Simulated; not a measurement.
# EuAgSeF (P4/nmm): melt, quench and glass, part 2 of 4

What does a liquid and a glass of the formula of EuAgSeF (P4/nmm) look like? Random packing, a short run at 2530 K, a quench and a relaxation.

DFT PBEsol, scalar-relativistic, plane waves, PAW. The steps go on from the part before.

### Step 7. Snapshots as a file

Positions (Å) and forces (eV/Å):

```xyz
16
Lattice="6.872 0.000 0.000 0.000 6.872 0.000 0.000 0.000 6.872" Properties=species:S:1:pos:R:3:forces:R:3 pbc="T T T" time_fs=48.0 T=2489 dE=2.4399
Ag    1.460   -0.163    4.680   -0.345    1.136   -0.535
Ag    0.192    4.853    5.957   -0.015    0.269   -0.490
Ag    3.211    1.428    6.078    2.148    0.824   -0.638
Ag    3.461    0.798    3.030   -1.967   -0.640   -0.203
Eu    5.471    6.044    1.050   -0.662   -0.131    0.205
Eu    5.915    2.570    3.553    0.248    0.809    0.521
Eu    1.755    4.378    2.217    0.889   -0.030   -0.319
Eu    3.468    4.610    5.351    0.898    0.710   -0.658
F     6.323    4.506    2.553    0.482    1.190    0.102
F     3.869    3.178    2.684   -0.618    0.638    1.157
F     3.412    4.519    0.649   -0.491    1.288    0.565
F     5.548    1.089    2.078    0.315   -0.533   -0.645
Se    5.594    3.128    0.152    0.560   -0.241   -1.416
Se    5.181    0.435    4.881    0.073   -3.182    1.328
Se    1.622    7.278    0.529   -1.713   -1.852    2.269
Se    1.369    2.840    5.066    0.199   -0.254   -1.242
16
Lattice="6.872 0.000 0.000 0.000 6.872 0.000 0.000 0.000 6.872" Properties=species:S:1:pos:R:3:forces:R:3 pbc="T T T" time_fs=96.0 T=2112 dE=2.3176
Ag    1.414   -0.352    4.499   -0.354    0.895    0.463
Ag   -0.134    4.781    5.726    1.771    2.670   -1.343
Ag    3.281    1.184    6.012   -1.800    1.276    0.704
Ag    3.101    0.985    2.964   -1.155   -0.448    0.014
Eu    5.560    6.128    1.219   -0.336   -1.006    0.436
Eu    5.838    2.355    3.556    1.700    3.948    4.763
Eu    1.621    4.157    1.983    0.655    0.024    0.344
Eu    3.645    4.575    5.386   -0.924   -0.139   -0.561
F     6.363    4.584    2.951   -0.113    0.387   -0.660
F     3.721    3.435    2.945   -0.223    0.399    0.667
F     3.209    5.067    0.712    1.049   -0.166   -0.157
F     5.371    1.333    2.062   -1.567   -3.435   -4.693
Se    5.670    3.277    0.163   -1.270   -1.595    1.245
Se    5.088    0.212    5.054    1.820   -2.404   -0.949
Se    1.435    7.106    0.590   -0.787    0.074    0.766
Se    1.252    2.757    5.233    1.535   -0.478   -1.040
16
Lattice="6.872 0.000 0.000 0.000 6.872 0.000 0.000 0.000 6.872" Properties=species:S:1:pos:R:3:forces:R:3 pbc="T T T" time_fs=144.0 T=1324 dE=2.5399
Ag    1.192   -0.422    4.365    0.302    0.952    0.442
Ag   -0.175    4.938    5.812    2.022    0.577   -1.969
Ag    3.071    1.242    6.127    1.476   -0.818   -0.414
Ag    2.778    1.008    2.976   -0.158    0.020   -0.160
Eu    5.734    6.166    1.226   -2.514    1.803   -0.501
Eu    5.841    2.413    3.438   -0.252   -0.368    0.048
Eu    1.511    4.078    1.624    3.627   -0.458    0.054
Eu    3.654    4.393    5.454   -0.712    1.270    0.007
F     6.499    4.597    2.325   -0.719   -0.808    3.633
F     3.629    3.959    3.303    0.672   -0.598   -0.469
F     3.455    5.017    0.921   -0.149    0.481   -0.493
F     4.765    1.238    1.670   -0.333    0.275    1.280
Se    5.674    3.392    0.255   -0.660   -2.877   -0.251
Se    5.165    0.064    5.068   -0.532    0.061   -0.722
Se    1.378    7.128    0.712   -0.387   -0.327    0.918
Se    1.460    2.638    5.035   -1.683    0.812   -1.402
16
Lattice="6.872 0.000 0.000 0.000 6.872 0.000 0.000 0.000 6.872" Properties=species:S:1:pos:R:3:forces:R:3 pbc="T T T" time_fs=192.0 T=2446 dE=1.6682
Ag    1.129   -0.301    4.457   -0.184    0.090    0.883
Ag   -0.125    4.755    5.859    1.113    0.651   -1.293
Ag    2.949    1.378    6.137    1.315   -0.731    0.602
Ag    2.638    1.078    2.839   -0.575   -0.108    0.392
Eu    5.642    5.953    1.375   -1.415    0.900    0.326
Eu    5.861    2.498    3.494   -1.341   -1.745   -1.002
Eu    1.729    4.041    1.435    0.585    0.233    1.307
Eu    3.649    4.356    5.279   -0.893    0.496    0.041
F     6.543    4.475    2.765    1.133    0.465    0.404
F     3.843    4.388    3.100    0.115   -0.654   -0.448
F     3.571    5.055    0.617   -0.555    0.419   -0.101
F     4.564    1.028    1.859    0.735    0.269    0.764
Se    5.705    3.221    0.491   -0.114   -1.429   -0.849
Se    4.841    0.036    5.203    0.933    0.267   -0.826
Se    1.344    7.102    0.775   -1.201   -0.680    0.422
Se    1.276    2.417    4.842    0.350    1.558   -0.622
16
Lattice="6.872 0.000 0.000 0.000 6.872 0.000 0.000 0.000 6.872" Properties=species:S:1:pos:R:3:forces:R:3 pbc="T T T" time_fs=240.0 T=2171 dE=1.6930
Ag    1.149   -0.229    4.368    0.069    0.486    0.794
Ag   -0.052    4.731    5.831    0.225    0.151   -0.138
Ag    2.885    1.337    6.416    0.891    0.083   -0.877
Ag    2.742    1.351    2.757   -1.861   -0.472    1.151
Eu    5.428    5.893    1.334    0.474    0.698    0.554
Eu    5.759    2.535    3.397   -0.060   -0.227   -0.447
Eu    1.735    3.993    1.482    0.317    0.500    0.981
Eu    3.632    4.556    5.195   -0.770    0.148   -0.501
F     6.700    4.816    2.776    0.450   -0.880    0.116
F     3.853    4.291    2.848    0.008   -0.366    0.574
F     3.556    5.260    0.508   -0.929   -0.793   -0.649
F     4.681    1.010    2.131    1.034   -0.516   -0.541
Se    5.633    2.946    0.624    0.510    0.859   -2.004
Se    4.928    0.159    4.809   -0.206   -0.193    0.912
Se    1.447    6.865    0.957   -1.863    0.393    0.273
Se    1.167    2.563    4.851    1.711    0.128   -0.197
16
Lattice="6.872 0.000 0.000 0.000 6.872 0.000 0.000 0.000 6.872" Properties=species:S:1:pos:R:3:forces:R:3 pbc="T T T" time_fs=288.0 T=2308 dE=2.2331
Ag    1.196   -0.096    4.672    0.385    0.858   -0.208
Ag   -0.204    4.920    5.747    0.883   -0.216    0.053
Ag    2.908    1.315    6.399    0.472   -0.042   -0.542
Ag    2.592    1.588    2.765   -0.669   -2.980    0.185
Eu    5.280    6.117    1.246    0.985   -1.750   -0.814
Eu    5.788    2.498    3.295    1.317    0.534   -0.068
Eu    1.807    3.934    1.827   -1.634    1.504   -1.073
Eu    3.764    4.481    5.230   -0.654    1.456    1.843
F     6.743    4.675    2.660   -0.982    0.416    0.065
F     3.527    3.815    3.222    2.494    0.633   -1.594
F     3.207    5.087    0.659    1.384    0.071   -0.863
F     4.666    0.873    2.366   -0.405    0.686   -0.423
Se    5.718    3.115    0.393   -0.340    0.067   -0.762
Se    5.028    0.384    4.925   -0.393   -1.619    2.093
Se    1.301    6.944    0.978   -0.991    1.227   -0.012
Se    1.499    2.889    4.561   -1.852   -0.845    2.120
```

### Step 8. The quench, with velocities drawn anew

Input file input.yaml:

```yaml
crystal:
  lattice:
    - [6.8717303596, 0.0, 0.0]
    - [0.0, 6.8717303596, 0.0]
    - [0.0, 0.0, 6.8717303596]
  atoms:
    - { symbol: Ag, position: [0.1740762677, 0.9859961608, 0.6799003698] }
    - { symbol: Ag, position: [0.9703616751, 0.7159420564, 0.8363342824] }
    - { symbol: Ag, position: [0.4231788593, 0.1913122368, 0.9312247142] }
    - { symbol: Ag, position: [0.3771788825, 0.2311335219, 0.4023446481] }
    - { symbol: Eu, position: [0.7683109166, 0.8901023281, 0.1813672314], spin: 7.29 }
    - { symbol: Eu, position: [0.8423181323, 0.3635493044, 0.4794608749], spin: 7.29 }
    - { symbol: Eu, position: [0.2629318882, 0.5724315803, 0.2659351953], spin: 7.29 }
    - { symbol: Eu, position: [0.547724528, 0.6521303181, 0.7610610225], spin: 7.29 }
    - { symbol: F, position: [0.9813187413, 0.6802652542, 0.3871372201] }
    - { symbol: F, position: [0.5132532262, 0.5552342887, 0.4688582509] }
    - { symbol: F, position: [0.4666899595, 0.7403417516, 0.095881556] }
    - { symbol: F, position: [0.67899587, 0.127023434, 0.344263802] }
    - { symbol: Se, position: [0.8321505757, 0.4533004454, 0.057187385] }
    - { symbol: Se, position: [0.7316435597, 0.0558338523, 0.7167273174] }
    - { symbol: Se, position: [0.1893333275, 0.0105747256, 0.142311668] }
    - { symbol: Se, position: [0.2180940099, 0.4203734751, 0.6637042719] }
basis:
  ecutwfc: 420
kpoints:
  mp_grid: { grid: [1, 1, 1] }
hamiltonian:
  xc: pbesol
scf:
  occupations: { method: gaussian, width: 0.1 }
  lower_state_search: "off"
  convergence: { dr2_threshold: 1.0e-06 }
output:
  forces: true
  stress: true
  eigenvalues: true
  populations: true
magnetization:
  spin_polarized: true
md:
  timestep: 2.0
  n_steps: 120
  ensemble: nvt_langevin
  friction: 0.04
  temperature: 2530
  initial_velocities: maxwell_boltzmann
  seed: 261771
  temperature_schedule: [{ n_steps: 120, end_temperature: 300 }]
```

On the command line:

```console
> dft run input.yaml --threads 8 --pin off --max-ram 14336MiB --backend cpu --events-out ev --progress --plain --runs-dir out
```

The program printed (excerpt; [...] marks lines left out):

```text
Warning: md: disabling space-group detection — thermal motion breaks the input geometry's symmetry, so no spatial operation reduces the k-mesh or symmetrises the density; time reversal is kept, so that k and −k are solved as one point where they differ and the mesh holds both, and exact [...]
Warning: scf.convergence.dr2_threshold = 1e-6 eV is looser than this run's default, which is 1e-7 eV or tighter. The error in the forces grows as the threshold's square root, so leave the key out unless less accurate forces are enough
Warning: output.stress: scf.convergence.dr2_threshold = 1e-6 eV is looser than the 1.6e-9 eV advised for a printed stress (1e-10 eV for each atom of the cell: 16). What an SCF threshold leaves in a stress goes as its square root, and in the free energy as the threshold itself, and one [...]
Warning: RAYON_NUM_THREADS=8 ignored (pool sized by the plan → 8); use --threads N
[...]
Symmetry: 1 space group operations
k-points: 1
[...]
Starting moments: Σ|m| = 29.16 μB on 4 of 16 sites
[...]
SCF iter   1: F=—  HF=-89679.538027 eV  |F-HF|=—  |Δ(HF+E_count)|=         —  Δρ=1.92e-1 (↑1.92e-1 ↓1.82e-1)  dr2=1.85e2  dr2_m=7.68e1  M=25.290 μB ∫|m|=27.541 μB  β_m=1.00  ethr=3.10e-3  ⟨swp⟩=6.5  Hψ=1191  notcnv=0
[...]
spin=Collinear: Kerker preconditioning applied to the charge; magnetization (m = ρ↑ − ρ↓) channel mixes plain (no charge-response kernel on spin).
[...]
spin-set hold released at iteration 18 (site moments' squared step at or under half its running peak, from the soft ceiling on): the magnetisation degrees of freedom join the quasi-Newton model from the next iteration; the mixer history was flushed
[...]
SCF iter  27: F=—  HF=-89659.185918 eV  |F-HF|=—  |Δ(HF+E_count)|=   7.25e-2  Δρ=5.37e-2 (↑5.37e-2 ↓7.02e-3)  dr2=9.53e0  dr2_m=2.49e0  M=26.843 μB ∫|m|=27.803 μB  β_m=0.12  ethr=2.69e-3  ⟨swp⟩=2.0  Hψ=303  notcnv=0  defer=46
```

### Step 9. More of the same log: quench, thermostat set-point from 2530 to 300 K

The log, continued (excerpt; [...] marks lines left out):

```text
SCF iter  28: F=—  HF=-89658.955103 eV  |F-HF|=—  |Δ(HF+E_count)|=   2.31e-1  Δρ=4.42e-2 (↑4.42e-2 ↓8.22e-3)  dr2=6.61e0  dr2_m=1.72e0  M=27.591 μB ∫|m|=28.209 μB  β_m=0.37  ethr=2.69e-3  ⟨swp⟩=4.0  Hψ=368  notcnv=0  defer=46
[...]
md step    44: t =    88.00 fs  T =  1636.8 K (target 1721.6 K)  F+E_penalty+E_count = -89659.41261408 eV  E_kin = 3.385124 eV  P_inst = 7.1490 GPa  (24 SCF iters)
md step    45: t =    90.00 fs  T =  1461.9 K (target 1703.0 K)  F+E_penalty+E_count = -89659.31366510 eV  E_kin = 3.023342 eV  P_inst = 7.2515 GPa  (21 SCF iters)
md step    46: t =    92.00 fs  T =  1499.9 K (target 1684.5 K)  F+E_penalty+E_count = -89659.22635698 eV  E_kin = 3.102070 eV  P_inst = 7.4711 GPa  (25 SCF iters)
```

### Step 10. The log goes on: quench, thermostat set-point from 2530 to 300 K

The log, continued (excerpt; [...] marks lines left out):

```text
md step    47: t =    94.00 fs  T =  1465.9 K (target 1665.9 K)  F+E_penalty+E_count = -89659.13867546 eV  E_kin = 3.031613 eV  P_inst = 7.6251 GPa  (21 SCF iters)
[...]
md step    65: t =   130.00 fs  T =   921.8 K (target 1331.4 K)  F+E_penalty+E_count = -89660.05738588 eV  E_kin = 1.906439 eV  P_inst = 4.8965 GPa  (22 SCF iters)
[...]
     3     Ag     18.4310    -0.0170
     4     Eu     16.5582     6.6105
     5     Eu     16.6284     6.6183
     6     Eu     16.5335     6.8239
     7     Eu     16.8106     6.6537
     8      F      7.3406    -0.0121
     9      F      7.3761    -0.0079
    10      F      7.3413    -0.0165
    11      F      7.3325    -0.0098
    12     Se     16.3530    -0.2917
    13     Se     16.4341    -0.1351
    14     Se     16.3274    -0.1201
    15     Se     16.3178    -0.1158
  spilling = 0.002856 (of n_electrons = 236.000000)
```

Wall time 6.8 min (8 threads of Arm Neoverse V1, shared host); peak memory 0.84 GiB.

### Step 11. Frames and traces

The trajectory, every 5 steps (energies from step 0); msd is the mean square displacement from the start, the centre of mass held:

```tsv
time (fs)	T (K)	potential energy change (meV/atom)	pressure (GPa)	msd Se (Å²)	msd Ag (Å²)	msd F (Å²)	msd Eu (Å²)
0.0	2372	0.0	7.6	0.000	0.000	0.000	0.000
10.0	2049	-1.4	7.4	0.007	0.005	0.019	0.002
20.0	3001	-47.7	7.3	0.022	0.026	0.056	0.006
30.0	2851	-77.2	6.9	0.043	0.063	0.094	0.013
40.0	2410	-96.2	6.2	0.082	0.102	0.143	0.022
50.0	1939	-92.9	5.8	0.123	0.142	0.192	0.029
60.0	2046	-78.9	6.4	0.153	0.196	0.214	0.035
70.0	1990	-76.2	6.6	0.176	0.257	0.219	0.042
80.0	1959	-87.3	6.5	0.207	0.295	0.209	0.047
90.0	1462	-64.1	7.3	0.266	0.325	0.179	0.050
100.0	1591	-46.5	8.1	0.318	0.345	0.163	0.053
110.0	1565	-83.4	7.1	0.344	0.369	0.133	0.056
120.0	1063	-112.4	5.4	0.349	0.378	0.119	0.058
130.0	922	-110.5	4.9	0.354	0.389	0.135	0.061
140.0	1457	-93.7	5.5	0.391	0.399	0.157	0.068
150.0	1315	-80.2	5.9	0.435	0.388	0.179	0.067
160.0	832	-79.9	5.8	0.469	0.372	0.179	0.067
170.0	750	-94.9	5.8	0.499	0.376	0.153	0.068
180.0	951	-115.2	5.5	0.502	0.374	0.139	0.068
190.0	745	-121.8	5.1	0.469	0.368	0.139	0.073
200.0	850	-120.3	5.3	0.438	0.381	0.142	0.075
210.0	777	-136.0	4.9	0.429	0.404	0.171	0.077
220.0	608	-142.3	4.6	0.445	0.413	0.198	0.076
230.0	465	-149.2	4.6	0.470	0.417	0.198	0.073
240.0	373	-163.2	4.5	0.497	0.416	0.182	0.073
```

time (fs), T (K) and a bar:
```
      0.0       2372 #######################
     10.0       2049 ###################
     20.0       3001 ##############################
     32.0       3004 ##############################
     42.0       2411 #######################
     52.0       1648 ###############
     62.0       2122 ####################
     74.0       1563 ##############
     84.0       1984 ##################
     94.0       1466 ############
    104.0       1159 #########
    114.0       1496 #############
    126.0       1024 #######
    136.0       1675 ###############
    146.0       1344 ###########
    156.0       1049 ########
    166.0        955 #######
    178.0        934 ######
    188.0        776 #####
    198.0        906 ######
    208.0        710 ####
    220.0        608 ###
    230.0        465 #
    240.0        373
```

Pair distribution over the second half of the run:

```tsv
r (Å)	g Ag–Ag	g Ag–Eu	g Ag–F
0.68	0.00	0.00	0.00
0.84	0.00	0.00	0.00
1.00	0.00	0.00	0.00
1.16	0.00	0.00	0.00
1.32	0.00	0.00	0.00
1.48	0.00	0.00	0.00
1.64	0.00	0.00	0.00
1.80	0.00	0.00	0.00
1.96	0.00	0.00	0.00
2.12	0.00	0.00	0.00
2.28	0.59	0.00	0.07
2.44	3.20	0.00	0.25
2.60	4.69	0.00	0.36
2.76	0.17	0.19	1.44
2.92	0.41	1.40	1.01
3.08	2.16	2.08	0.35
3.24	1.51	1.57	1.00
```

First peaks of g(r) that rise above 1 (not always the tallest), and, where a minimum follows, the mean number of second-named atoms round a first-named one up to the next minimum:

```tsv
pair	peak (Å)	height	minimum (Å)	neighbours
Ag–Ag	2.60	4.7	2.76	1.0
Ag–F	2.84	1.9	3.00	0.6
```

### Step 12. Frames from the trajectory

Extended XYZ, with forces in eV/Å:

```xyz
16
Lattice="6.872 0.000 0.000 0.000 6.872 0.000 0.000 0.000 6.872" Properties=species:S:1:pos:R:3:forces:R:3 pbc="T T T" time_fs=40.0 T=2410 dE=-1.5388
Ag    1.283    6.819    4.808    0.263    1.434   -0.702
Ag    7.109    4.897    5.897   -1.025   -1.193    0.431
Ag    2.991    1.384    6.447    0.028    0.492    0.009
Ag    2.493    1.243    2.694    0.152   -0.327    2.070
Eu    5.167    6.067    1.163    1.255   -0.332    0.203
Eu    5.926    2.570    3.159   -0.785   -0.536   -0.390
Eu    1.795    3.902    1.852   -0.773    0.990    0.061
Eu    3.660    4.589    5.175   -0.591   -0.130    0.409
F     6.423    4.988    2.757    0.373   -0.694   -0.346
F     3.987    3.909    3.037   -0.391    0.244    0.077
F     3.125    5.256    0.851    0.530   -0.113   -0.975
F     4.623    1.027    2.253    0.415   -0.322   -0.077
Se    5.582    3.051    0.218    0.146    0.922   -0.434
Se    4.737    0.257    5.122    0.947    0.083   -0.371
Se    1.202    0.384    0.982   -2.050   -0.170   -1.436
Se    1.308    2.819    4.546    1.506   -0.347    1.471
16
Lattice="6.872 0.000 0.000 0.000 6.872 0.000 0.000 0.000 6.872" Properties=species:S:1:pos:R:3:forces:R:3 pbc="T T T" time_fs=80.0 T=1959 dE=-1.3966
Ag    1.551    7.021    5.045   -1.828   -1.280   -0.789
Ag    7.297    4.751    5.978    0.603    1.667   -0.914
Ag    3.090    1.458    6.503    1.092    1.038    0.919
Ag    2.396    1.096    2.715    0.167   -0.402    0.353
Eu    5.250    6.137    1.085    0.745   -1.411    0.014
Eu    5.913    2.617    3.082   -0.136   -0.296    0.664
Eu    1.724    3.943    1.811   -0.152    0.534    0.654
Eu    3.502    4.659    5.129    0.437   -0.097    0.292
F     6.635    4.802    3.177    0.039   -0.012   -1.361
F     4.009    4.079    3.017   -0.191   -0.158   -0.069
F     3.186    5.190    0.873    0.356    0.428   -0.981
F     4.773    1.125    2.010   -0.770    0.083    0.380
Se    5.722    3.233   -0.108   -1.559   -0.487    1.220
Se    4.816    0.303    5.115    0.447    0.158   -0.225
Se    0.979    0.605    0.792   -0.068   -0.112   -0.041
Se    1.402    2.675    4.672    0.817    0.349   -0.117
16
Lattice="6.872 0.000 0.000 0.000 6.872 0.000 0.000 0.000 6.872" Properties=species:S:1:pos:R:3:forces:R:3 pbc="T T T" time_fs=120.0 T=1063 dE=-1.7985
Ag    1.426    7.069    4.997   -0.854   -0.939    0.659
Ag    7.380    4.996    5.985   -0.788   -1.103   -0.457
Ag    3.289    1.642    6.472    0.005    0.541    0.877
Ag    2.312    0.979    2.858    0.463   -0.328   -2.158
Eu    5.456    6.014    1.061   -0.881    0.256    0.601
Eu    5.904    2.545    3.175    0.123   -1.442    0.571
Eu    1.760    3.947    1.786    0.724    0.646    0.031
Eu    3.476    4.708    5.103    0.295   -0.158    0.822
F     6.584    4.732    2.746    0.270   -0.026   -0.642
F     4.062    3.843    3.176   -0.512    0.339   -0.861
F     3.209    5.390    0.786    0.173   -0.415   -0.097
F     4.556    1.062    2.126    0.383   -0.300   -0.305
Se    5.720    3.182   -0.286   -0.593    0.671    0.547
Se    4.719    0.266    5.041    0.943   -0.024   -0.493
Se    0.896    0.716    0.625    0.842    0.153    1.192
Se    1.585    2.580    4.686   -0.593    2.127   -0.286
16
Lattice="6.872 0.000 0.000 0.000 6.872 0.000 0.000 0.000 6.872" Properties=species:S:1:pos:R:3:forces:R:3 pbc="T T T" time_fs=160.0 T=832 dE=-1.2789
Ag    1.156    7.012    4.844    0.109    0.879    0.059
Ag    7.430    4.963    5.930   -0.388   -1.369   -0.326
Ag    3.305    1.729    6.453    0.507   -0.290    0.199
Ag    2.171    1.081    2.714    0.830   -0.855   -0.723
Eu    5.507    5.998    0.965   -0.227   -0.267   -0.135
Eu    5.958    2.490    3.205   -0.858   -1.199    0.096
Eu    1.790    3.861    1.816    1.973    0.948   -0.562
Eu    3.482    4.628    5.220    0.283    0.779    0.353
F     6.813    4.678    2.533   -1.067    0.230    0.060
F     3.995    3.886    3.224    0.252    0.021   -1.171
F     2.969    5.582    0.595    0.709   -1.041    0.219
F     4.628    0.818    1.805   -0.206    1.445    1.360
Se    5.771    3.319   -0.318   -1.534   -0.345    0.625
Se    4.842    0.222    4.974    0.291    0.273   -0.369
Se    0.952    1.082    0.565   -0.155   -0.605    1.030
Se    1.578    2.592    4.671   -0.520    1.397   -0.715
16
Lattice="6.872 0.000 0.000 0.000 6.872 0.000 0.000 0.000 6.872" Properties=species:S:1:pos:R:3:forces:R:3 pbc="T T T" time_fs=200.0 T=850 dE=-1.9240
Ag    1.032    7.111    4.872   -0.029   -0.053    0.183
Ag    7.355    4.869    6.043    0.266    0.081   -1.358
Ag    3.222    1.640    6.493    0.508   -0.336   -0.365
Ag    2.168    1.042    2.648    0.523   -0.697    0.046
Eu    5.551    6.078    1.007   -0.738   -0.028    0.001
Eu    5.995    2.518    3.203   -1.050   -0.494   -0.100
Eu    1.908    3.969    1.830   -0.976   -0.994    1.349
Eu    3.448    4.704    5.254    0.879    0.260   -0.893
F     6.624    4.673    2.400    0.488   -0.056    0.431
F     3.990    3.891    2.879    0.066    0.216    0.742
F     3.075    5.164    0.682    1.794    1.781   -1.610
F     4.861    1.042    1.884   -0.545    0.497    0.673
Se    5.665    3.299   -0.200   -1.758   -0.466   -0.048
Se    4.972    0.228    4.818   -0.403    0.174    0.495
Se    0.827    1.137    0.577    0.800   -0.436    0.763
Se    1.505    2.753    4.628    0.174    0.551   -0.309
16
Lattice="6.872 0.000 0.000 0.000 6.872 0.000 0.000 0.000 6.872" Properties=species:S:1:pos:R:3:forces:R:3 pbc="T T T" time_fs=240.0 T=373 dE=-2.6114
Ag    1.010    7.147    4.869    0.007    0.118    0.608
Ag    7.358    4.809    5.840   -0.482    0.124   -0.433
Ag    3.240    1.609    6.472    0.164   -0.147   -0.300
Ag    2.109    0.959    2.624    0.694   -0.557    0.386
Eu    5.608    6.200    1.062    0.036   -1.061   -0.614
Eu    5.941    2.519    3.171   -0.434   -0.243    0.676
Eu    1.994    4.045    1.863    0.202    0.460    0.039
Eu    3.492    4.762    5.273    0.668    0.323   -1.009
F     6.490    4.534    2.344    1.258    0.438   -0.022
F     4.073    4.060    3.002   -0.476    0.042    0.457
F     3.478    5.366    0.628   -0.600    0.149    0.173
F     4.831    1.084    1.944   -1.051    0.420    0.538
Se    5.569    3.264   -0.296   -0.925   -0.133   -0.044
Se    5.046    0.282    4.917   -0.425    0.039    0.079
Se    0.798    1.238    0.642    0.913   -0.057    0.107
Se    1.490    2.807    4.615    0.450    0.085   -0.640
```

[end of part 2 of 4]
